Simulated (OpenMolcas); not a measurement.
# Tc⁵⁺ among point charges: CASSCF and CASPT2 levels and susceptibility, part 2 of 2

Aim: the splitting of the states of Tc⁵⁺ in the field of 5 point charges, its lowest levels with spin-orbit coupling and its magnetic susceptibility.

OpenMolcas 26.06; ANO-RCC-VDZP, DKH2, active space 2 electrons in 5 orbitals (4d), orbitals: per spin and parity. Surroundings: 5 point charges of -2 e arranged as a square pyramid (C4v), 2.16 Å from the ion, with the axial distance 2.441 Å.

## 6. CASPT2: IPEA 0.25, imaginary shift 0.1 (closed shells correlated: 4s 4p)

Input file a.inp:

```
>>> COPY JOB001 $Project.JobIph
&CASPT2
Multistate=10 1 2 3 4 5 6 7 8 9 10
NoMult
Frozen=14
IPEA=0.25
Imaginary=0.1
MaxIter=60
WThr=0.0 0.3 0.05
PrWF=0.5
NoMix
>>> COPY JOB002 $Project.JobIph
&CASPT2
Multistate=15 1 2 3 4 5 6 7 8 9 10 11 12 13 14 15
NoMult
Frozen=14
IPEA=0.25
Imaginary=0.1
MaxIter=60
WThr=0.0 0.3 0.05
PrWF=0.5
NoMix
```

The log of the run:

```text
Orbital specifications:
      -----------------------

      Symmetry species                           1
                                                 a
      Frozen orbitals                           14
      Inactive orbitals                          4
      Active orbitals                            5
      Secondary orbitals                        20
      Deleted orbitals                           0
      Number of basis functions                 43
Type of calculation                        SS-CASPT2
      Fock operator                              state-specific
      IPEA shift                                 0.25
      Real shift                                 0.00
      Imaginary shift                            0.10
      The input orbitals will be transformed to quasi-canonical
Reference energy:       -4289.0865194289
      E2 (Non-variational):      -0.1683984234
      Shift correction:          -0.0000741602
      E2 (Variational):          -0.1684725836
      Total energy:           -4289.2549920125
      Residual norm:              0.0000001609
      Reference weight:           0.96671
      Contributions to the CASPT2 correlation energy
      Active & Virtual Only:         -0.0033433549
      One Inactive Excited:          -0.0624200176
      Two Inactive Excited:          -0.1026350510
Reference energy:       -4289.0782522421
      E2 (Non-variational):      -0.1688341158
      Shift correction:          -0.0000748991
      E2 (Variational):          -0.1689090149
      Total energy:           -4289.2471612570
      Residual norm:              0.0000002205
      Reference weight:           0.96654
      Contributions to the CASPT2 correlation energy
      Active & Virtual Only:         -0.0035316197
      One Inactive Excited:          -0.0624839975
      Two Inactive Excited:          -0.1028184985
::    CASPT2 Root  1     Total energy:  -4289.25499201
::    CASPT2 Root  2     Total energy:  -4289.24716126
::    CASPT2 Root  3     Total energy:  -4289.24716125
::    CASPT2 Root  4     Total energy:  -4289.23257574
::    CASPT2 Root  5     Total energy:  -4289.22348919
::    CASPT2 Root  6     Total energy:  -4289.22348919
::    CASPT2 Root  7     Total energy:  -4289.20853008
::    CASPT2 Root  8     Total energy:  -4289.18307212
::    CASPT2 Root  9     Total energy:  -4289.18307210
::    CASPT2 Root 10     Total energy:  -4289.12929585
Orbital specifications:
      -----------------------

      Symmetry species                           1
                                                 a
      Frozen orbitals                           14
      Inactive orbitals                          4
      Active orbitals                            5
      Secondary orbitals                        20
      Deleted orbitals                           0
      Number of basis functions                 43
Type of calculation                        SS-CASPT2
      Fock operator                              state-specific
      IPEA shift                                 0.25
      Real shift                                 0.00
      Imaginary shift                            0.10
      The input orbitals will be transformed to quasi-canonical
Reference energy:       -4289.0286747099
      E2 (Non-variational):      -0.1772714645
      Shift correction:          -0.0000887512
      E2 (Variational):          -0.1773602156
      Total energy:           -4289.2060349255
      Residual norm:              0.0000002703
      Reference weight:           0.96366
      Contributions to the CASPT2 correlation energy
      Active & Virtual Only:         -0.0078052911
      One Inactive Excited:          -0.0622644126
      Two Inactive Excited:          -0.1072017607
Reference energy:       -4289.0256938619
      E2 (Non-variational):      -0.1760401358
      Shift correction:          -0.0000839428
      E2 (Variational):          -0.1761240786
      Total energy:           -4289.2018179405
      Residual norm:              0.0000002078
      Reference weight:           0.96432
      Contributions to the CASPT2 correlation energy
      Active & Virtual Only:         -0.0069801432
      One Inactive Excited:          -0.0629340435
      Two Inactive Excited:          -0.1061259492
::    CASPT2 Root  1     Total energy:  -4289.20603493
::    CASPT2 Root  2     Total energy:  -4289.20181794
::    CASPT2 Root  3     Total energy:  -4289.19479584
::    CASPT2 Root  4     Total energy:  -4289.19479583
::    CASPT2 Root  5     Total energy:  -4289.18713855
::    CASPT2 Root  6     Total energy:  -4289.17612523
::    CASPT2 Root  7     Total energy:  -4289.16992190
::    CASPT2 Root  8     Total energy:  -4289.16992190
::    CASPT2 Root  9     Total energy:  -4289.16666037
::    CASPT2 Root 10     Total energy:  -4289.14418059
::    CASPT2 Root 11     Total energy:  -4289.13683204
::    CASPT2 Root 12     Total energy:  -4289.13683202
::    CASPT2 Root 13     Total energy:  -4289.10097650
::    CASPT2 Root 14     Total energy:  -4289.09698200
::    CASPT2 Root 15     Total energy:  -4289.02137364
```

This run took 2.3 s in all on 1 thread of Arm Neoverse V1, shared host.

SS-CASPT2: lowest energy less the reference's lowest, -0.1685 hartree; reference weights 0.959 to 0.967.

States without spin-orbit coupling:

```csv
state,degeneracy,E (cm-1),free-ion L (%)
triplet,1,0,F (93)
triplet,2,1719,F (92)
triplet,1,4920,F (100)
triplet,2,6914,F (92)
triplet,1,10197,F (100)
singlet,1,10745,D (84)
singlet,1,11670,D (70)
singlet,2,13212,G (52)
singlet,1,14892,G (67)
triplet,2,15785,P (84)
singlet,1,17309,D (59)
singlet,2,18671,G (59)
singlet,1,19387,G (84)
singlet,1,24320,G (70)
singlet,2,25933,G (89)
triplet,1,27587,P (93)
singlet,1,33802,G (92)
singlet,1,34679,G (100)
singlet,1,51273,S (87)
```

With spin-orbit coupling:

```tsv
E (cm-1)	Degeneracy	2S+1	g
0	1	3	
640	2	3	0.00 0.00 3.35
2670	1	3	
2760	1	3	
3480	1	3	
3500	2	3	0.00 0.00 1.66
3950	1	3	
6000	1	3	
6410	2	3	0.00 0.00 1.96
6560	1	3	
7430	1	3	
8280	2	3	0.00 0.00 5.03
9870	1	3	
9910	1	3	
11960	1	3	
11970	2	3	0.00 0.00 5.33
12800	1	1	
13160	1	1	
14870	2	1	0.00 0.00 1.59
16280	1	3	
16660	1	1	
16860	1	3	
17130	2	3	0.00 0.00 1.65
17820	1	3
```

Powder χT (cm³ K/mol): 0.00 at 2 K, 0.00 at 5 K, 0.00 at 10 K, 0.00 at 20 K, 0.01 at 50 K, 0.02 at 100 K, 0.04 at 150 K, 0.06 at 200 K, 0.08 at 250 K, 0.11 at 300 K.

## 7. The methods side by side

A. CASSCF
B. SS-CASPT2, IPEA 0.25, imaginary shift 0.1 (closed shells correlated: 4s 4p)

```csv
method,ground state,first state of that spin (cm-1),first gap with spin-orbit (cm-1),χT at 300 K
A,triplet,triplet 1814,618.7,0.11
B,triplet,triplet 1719,636.4,0.11
```

## 8. Summary of results

What follows sums up all 2 parts.

```
                                            quantity                                                                        value
                                              method  SS-CASPT2, IPEA 0.25, imaginary shift 0.1 (closed shells correlated: 4s 4p)
                              spin-free ground state                                          triplet, 1-fold in its orbital part
first state of the same spin within the active space                                                         triplet at 1720 cm⁻¹
                                        lowest level                                                                       1-fold
                                          next level                                                                   636.4 cm⁻¹
                                         χT at 300 K                                                               0.11 cm³ K/mol
                           effective moment at 300 K                                                                      0.93 μB
```

Cost by method:

```csv
method,time of its own steps,time with the reference
A. CASSCF,5.2 s,5.2 s
"B. SS-CASPT2, IPEA 0.25, imaginary shift 0.1, +4s 4p",2.3 s,7.5 s
```

Times are of one thread on a shared host.

In words: The spin-free ground state (triplet) comes to 93 % from free-ion F terms and keeps the highest spin of the shell. χT at 300 K is 0.11, against 1.00 cm³ K/mol for the spin alone, so spin-orbit coupling lowers it. The field of point charges can differ much from that of real complexes. Point charges carry no covalency, so the field is a model and not that of real ligands.
